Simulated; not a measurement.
# C₃H₅AlF₂: a spread of methods and bases, part 2 of 2

Gaussian basis; the settings change from run to run. The steps go on from the part before.

**7. B97M-V/pcseg-2**

in.yaml

```yaml
crystal:
  periodic: [false, false, false]
  atoms:
    - {symbol: C, position_ang: [-0.969246, -0.348222, -1.085202]}
    - {symbol: C, position_ang: [-0.205869, -0.909690, -0.132970]}
    - {symbol: C, position_ang: [0.048708, -0.323610, 1.214936]}
    - {symbol: Al, position_ang: [0.954866, 1.067167, 0.216496]}
    - {symbol: F, position_ang: [2.486820, 0.878492, -0.351771]}
    - {symbol: F, position_ang: [0.216973, 2.515864, -0.041310]}
    - {symbol: H, position_ang: [-1.020866, -0.770115, -2.080428]}
    - {symbol: H, position_ang: [-1.593673, 0.518681, -0.882668]}
    - {symbol: H, position_ang: [0.396386, -1.773090, -0.409499]}
    - {symbol: H, position_ang: [0.601829, -0.978784, 1.879834]}
    - {symbol: H, position_ang: [-0.850428, 0.066208, 1.693283]}
basis:
  gaussian: {orbitals: pcseg-2}
hamiltonian: {xc: {name: B97M-V}}
output: {forces: true}
```

Command:

```
$ dft run in.yaml --threads 4 --pin off --events-out ev --progress --plain --max-ram 10444MiB
```

The program printed, cut to the lines that bear on the results:

```text
Functional definition: B97M-V
  name "B97M-V"
  cite "Mardirossian & Head-Gordon, J. Chem. Phys. 142, 074111 (2015) doi:10.1063/1.4907719"
  cite "Becke, J. Chem. Phys. 107, 8554 (1997) doi:10.1063/1.475007"
  cite "Vydrov & Van Voorhis, J. Chem. Phys. 133, 244103 (2010) doi:10.1063/1.3521275"
  # Of w^i u^j: cxij and so on, Table III.
[...]
  gx(w, u) = cx00 + cx01*u + cx02*u^2 + (cx10 + cx11*u)*w
  gss(w, u) = css00 + css02*u^2 + css10*w + (css32*w^3 + css42*w^4)*u^2
  gos(w, u) = cos00 + cos01*u + cos03*u^3 + cos10*w + cos32*w^3*u^2
[...]
      + integral(e_c_pw_mod_opposite_spin*gos(b97_w_opposite, b97_u_opposite)) + vv10(b, c)
1310 factors; their error is unknown
[...]
mean field -15227.14066425 eV, -559.5870980844 hartree, gradient 8.4e-5 eV, S^2 0.000000; 0 other end points of the search recorded, 0 dependent functions left out
[...]
Atom 1 at    -0.205869    -0.909690    -0.132970 Å, force     0.081289    -0.051849    -0.042164 eV/Å
Atom 2 at     0.048708    -0.323610     1.214936 Å, force     0.011970    -0.025371     0.068383 eV/Å
Atom 3 at     0.954866     1.067167     0.216496 Å, force     0.074562     0.113231    -0.059390 eV/Å
Atom 4 at     2.486820     0.878492    -0.351771 Å, force    -0.235173     0.017363     0.079768 eV/Å
Atom 5 at     0.216973     2.515864    -0.041310 Å, force     0.106480    -0.227141     0.031605 eV/Å
Atom 6 at    -1.020866    -0.770115    -2.080428 Å, force    -0.006385     0.116922     0.239688 eV/Å
Atom 7 at    -1.593673     0.518681    -0.882668 Å, force     0.135063    -0.199469    -0.050013 eV/Å
Atom 8 at     0.396386    -1.773090    -0.409499 Å, force    -0.121324     0.199290     0.066148 eV/Å
Atom 9 at     0.601829    -0.978784     1.879834 Å, force    -0.143993     0.130816    -0.132901 eV/Å
Atom 10 at    -0.850428     0.066208     1.693283 Å, force     0.165745    -0.087748    -0.090454 eV/Å
Dipole moment:    -0.279324    -0.453712     0.166325 e Å
```

Run time: 10 s. Hardware: 4 threads of Arm Neoverse V2, shared host.

Largest force 0.267 eV/Å, dipole 2.68 D.

**8. wPBEh/6-31G***

This run has finite nuclei.

in.yaml, as its differences from that of step 7:

```diff
@@ -15,4 +15,4 @@
 basis:
-  gaussian: {orbitals: pcseg-2}
-hamiltonian: {xc: {name: B97M-V}}
+  gaussian: {orbitals: "6-31G*", nuclear_model: gaussian}
+hamiltonian: {xc: {name: wPBEh}}
 output: {forces: true}
```

Launched as before.

The program printed, cut to the lines that bear on the results:

```text
Functional definition: wPBEh
  name "wPBEh"
  cite "Heyd, Scuseria & Ernzerhof, J. Chem. Phys. 118, 8207 (2003) doi:10.1063/1.1564060"
  cite "Krukau, Vydrov, Izmaylov & Scuseria, J. Chem. Phys. 125, 224106 (2006) doi:10.1063/1.2404663"
  cite "Heyd & Scuseria, J. Chem. Phys. 120, 7274 (2004) doi:10.1063/1.1668634"
  cite "Ernzerhof & Perdew, J. Chem. Phys. 109, 3313 (1998) doi:10.1063/1.476928"
  cite "Perdew, Burke & Ernzerhof, Phys. Rev. Lett. 77, 3865 (1996) doi:10.1103/PhysRevLett.77.3865"
  parent pbe
[...]
1007 factors; integrals over basis functions are off by at most 6.4e-4 eV
120 factors; integrals over basis functions are off by at most 2.1e-7 eV
[...]
mean field -15215.24313625 eV, -559.1498719949 hartree, gradient 5.1e-6 eV, S^2 0.000000; 0 other end points of the search recorded, 0 dependent functions left out
[...]
Atom 1 at    -0.205869    -0.909690    -0.132970 Å, force     0.060959    -0.181277     0.169708 eV/Å
Atom 2 at     0.048708    -0.323610     1.214936 Å, force     0.039812     0.032447     0.073776 eV/Å
Atom 3 at     0.954866     1.067167     0.216496 Å, force    -0.056724    -0.086710     0.108407 eV/Å
Atom 4 at     2.486820     0.878492    -0.351771 Å, force     0.251898    -0.005568    -0.110512 eV/Å
Atom 5 at     0.216973     2.515864    -0.041310 Å, force    -0.098152     0.211690    -0.054025 eV/Å
Atom 6 at    -1.020866    -0.770115    -2.080428 Å, force    -0.026859    -0.020603    -0.097859 eV/Å
Atom 7 at    -1.593673     0.518681    -0.882668 Å, force    -0.063602     0.060143    -0.004926 eV/Å
Atom 8 at     0.396386    -1.773090    -0.409499 Å, force     0.056816    -0.068778    -0.021692 eV/Å
Atom 9 at     0.601829    -0.978784     1.879834 Å, force     0.045151    -0.069370     0.079460 eV/Å
Atom 10 at    -0.850428     0.066208     1.693283 Å, force    -0.096140     0.008497     0.054744 eV/Å
Dipole moment:    -0.289919    -0.461227     0.131559 e Å
```

Run time: 1.6 s. Hardware: 4 threads of Arm Neoverse V2, shared host.

Largest force 0.275 eV/Å, dipole 2.69 D.

**9. CAM-B3LYP/def2-SVPD**

Set apart from the defaults: finite nuclei.

in.yaml, as its differences from that of step 8:

```diff
@@ -15,4 +15,4 @@
 basis:
-  gaussian: {orbitals: "6-31G*", nuclear_model: gaussian}
-hamiltonian: {xc: {name: wPBEh}}
+  gaussian: {orbitals: def2-SVPD, nuclear_model: gaussian}
+hamiltonian: {xc: {name: CAM-B3LYP}}
 output: {forces: true}
```

Launched as before.

The program printed, cut to the lines that bear on the results:

```text
Functional definition: CAM-B3LYP
  name "CAM-B3LYP"
  cite "Yanai, Tew & Handy, Chem. Phys. Lett. 393, 51 (2004) doi:10.1016/j.cplett.2004.06.011"
  cite "Iikura, Tsuneda, Yanai & Hirao, J. Chem. Phys. 115, 3540 (2001) doi:10.1063/1.1383587"
  cite "Becke, Phys. Rev. A 38, 3098 (1988) doi:10.1103/PhysRevA.38.3098"
  cite "Lee, Yang & Parr, Phys. Rev. B 37, 785 (1988) doi:10.1103/PhysRevB.37.785"
  cite "Vosko, Wilk & Nusair, Can. J. Phys. 58, 1200 (1980) doi:10.1139/p80-159"
[...]
  # Exact exchange under (alpha + beta erf(omega r))/r, Becke's under what is left of 1/r.
[...]
1435 factors; their error is unknown
575 factors; integrals over basis functions are off by at most 2.6e-5 eV
[...]
mean field -15215.86256803 eV, -559.1726356929 hartree, gradient 3.0e-5 eV, S^2 0.000000; 0 other end points of the search recorded, 0 dependent functions left out
[...]
Atom 1 at    -0.205869    -0.909690    -0.132970 Å, force    -0.052199    -0.058997     0.009082 eV/Å
Atom 2 at     0.048708    -0.323610     1.214936 Å, force     0.130727     0.239846    -0.115765 eV/Å
Atom 3 at     0.954866     1.067167     0.216496 Å, force    -0.309683    -0.515684     0.520293 eV/Å
Atom 4 at     2.486820     0.878492    -0.351771 Å, force     0.691845    -0.081436    -0.276418 eV/Å
Atom 5 at     0.216973     2.515864    -0.041310 Å, force    -0.330707     0.645155    -0.138320 eV/Å
Atom 6 at    -1.020866    -0.770115    -2.080428 Å, force    -0.013609    -0.110264    -0.220554 eV/Å
Atom 7 at    -1.593673     0.518681    -0.882668 Å, force    -0.127966     0.171381     0.036354 eV/Å
Atom 8 at     0.396386    -1.773090    -0.409499 Å, force     0.089009    -0.183566    -0.071472 eV/Å
Atom 9 at     0.601829    -0.978784     1.879834 Å, force     0.120053    -0.150084     0.137374 eV/Å
Atom 10 at    -0.850428     0.066208     1.693283 Å, force    -0.188932     0.057060     0.093930 eV/Å
Dipole moment:    -0.304571    -0.476634     0.150940 e Å
```

Wall time 3.3 s (4 threads of Arm Neoverse V2, shared host).

Largest force 0.795 eV/Å, dipole 2.81 D.

**10. wPBEh/pcseg-2**

Options: atoms shaken by 0.08 Å, a grid of angular degree 47, finite nuclei, high accuracy.

in.yaml

```yaml
crystal:
  periodic: [false, false, false]
  atoms:
    - {symbol: C, position_ang: [-0.884333, -0.242814, -0.979470]}
    - {symbol: C, position_ang: [-0.262165, -0.872906, -0.205421]}
    - {symbol: C, position_ang: [0.151689, -0.375669, 1.227378]}
    - {symbol: Al, position_ang: [0.933364, 1.097765, 0.164112]}
    - {symbol: F, position_ang: [2.477035, 0.887771, -0.292262]}
    - {symbol: F, position_ang: [0.167661, 2.522588, -0.065030]}
    - {symbol: H, position_ang: [-1.013729, -0.761151, -2.158566]}
    - {symbol: H, position_ang: [-1.594658, 0.502449, -0.811441]}
    - {symbol: H, position_ang: [0.391171, -1.681311, -0.347651]}
    - {symbol: H, position_ang: [0.609004, -1.068330, 1.908423]}
    - {symbol: H, position_ang: [-0.865453, 0.147363, 1.595935]}
basis:
  gaussian: {orbitals: pcseg-2, final_grid: {core_spheres: 20, valence_spheres: 16, degree: 47}, nuclear_model: gaussian}
hamiltonian: {xc: {name: wPBEh}}
accuracy: high
```

Same command.

The program printed, cut to the lines that bear on the results:

```text
Functional definition: wPBEh
  name "wPBEh"
  cite "Heyd, Scuseria & Ernzerhof, J. Chem. Phys. 118, 8207 (2003) doi:10.1063/1.1564060"
  cite "Krukau, Vydrov, Izmaylov & Scuseria, J. Chem. Phys. 125, 224106 (2006) doi:10.1063/1.2404663"
  cite "Heyd & Scuseria, J. Chem. Phys. 120, 7274 (2004) doi:10.1063/1.1668634"
  cite "Ernzerhof & Perdew, J. Chem. Phys. 109, 3313 (1998) doi:10.1063/1.476928"
  cite "Perdew, Burke & Ernzerhof, Phys. Rev. Lett. 77, 3865 (1996) doi:10.1103/PhysRevLett.77.3865"
  parent pbe
[...]
4653 factors; integrals over basis functions are off by at most 1.0e-8 eV
116 factors; integrals over basis functions are off by at most 2.1e-9 eV
[...]
mean field -15217.62612874 eV, -559.2374453536 hartree, gradient 4.4e-8 eV, S^2 0.000000; 0 other end points of the search recorded, 0 dependent functions left out
reference -15217.62613471 eV, -559.2374455733 hartree; 27, 27 occupied and 227, 227 virtual orbitals, 4653 factors
Total energy: -15217.62613471 eV, -559.2374455733 hartree
```

Wall time 15 s (4 threads of Arm Neoverse V2, shared host); peak memory 2 GiB.

**11. All runs side by side**

```tsv
level	charge	multiplicity	geometry	functions	energy (eV)	time
SVWN5/x2c-TZVPPall	0	1	relaxed	267	-15155.882	2.6 s
BHLYP/STO-3G	0	1	relaxed	39	-15024.858	0.45 s
PBE0-DH/ANO-RCC-VTZP	0	1	relaxed, point charge	254	-15236.204	28 s
r2SCAN/ANO-RCC-VTZP	0	1	shaken	254	-15243.513	9.5 s
wB97/def2-mTZVP	0	1	relaxed	132	-15228.577	2.3 s
B97M-V/pcseg-2	0	1	relaxed	254	-15227.141	10 s
wPBEh/6-31G*	0	1	relaxed	104	-15215.243	1.6 s
CAM-B3LYP/def2-SVPD	0	1	relaxed	170	-15215.863	3.3 s
wPBEh/pcseg-2	0	1	shaken	254	-15217.626	15 s
```

**12. Outcome**

This closing draws on all 2 parts.

```
                                         quantity                       value
                                             runs                           9
                                         quickest        BHLYP/STO-3G, 0.45 s
                                          slowest  PBE0-DH/ANO-RCC-VTZP, 28 s
spread of total energies, same state and geometry                    203.7 eV
                  dipole, same state and geometry              2.68 to 2.81 D
```

In words: Run time spans a factor of 61, from BHLYP/STO-3G to PBE0-DH/ANO-RCC-VTZP. The jobs differ in tasks and options as well as level. The totals spread over 204 eV; they can't be compared across methods or bases. Some of these runs are scalar-relativistic and others not, which shifts the totals of all-electron atoms past neon by eV; core potentials, where a basis has them, take the core out of the total altogether. At the PBE0-D4/def2-TZVP geometry and in the same state, runs without warnings or point charges leave forces up to 0.80 eV/Å (CAM-B3LYP/def2-SVPD), against 6.1 eV/Å where the atoms were moved. At that geometry and state the dipole changes by 5 % between the lowest and highest value.
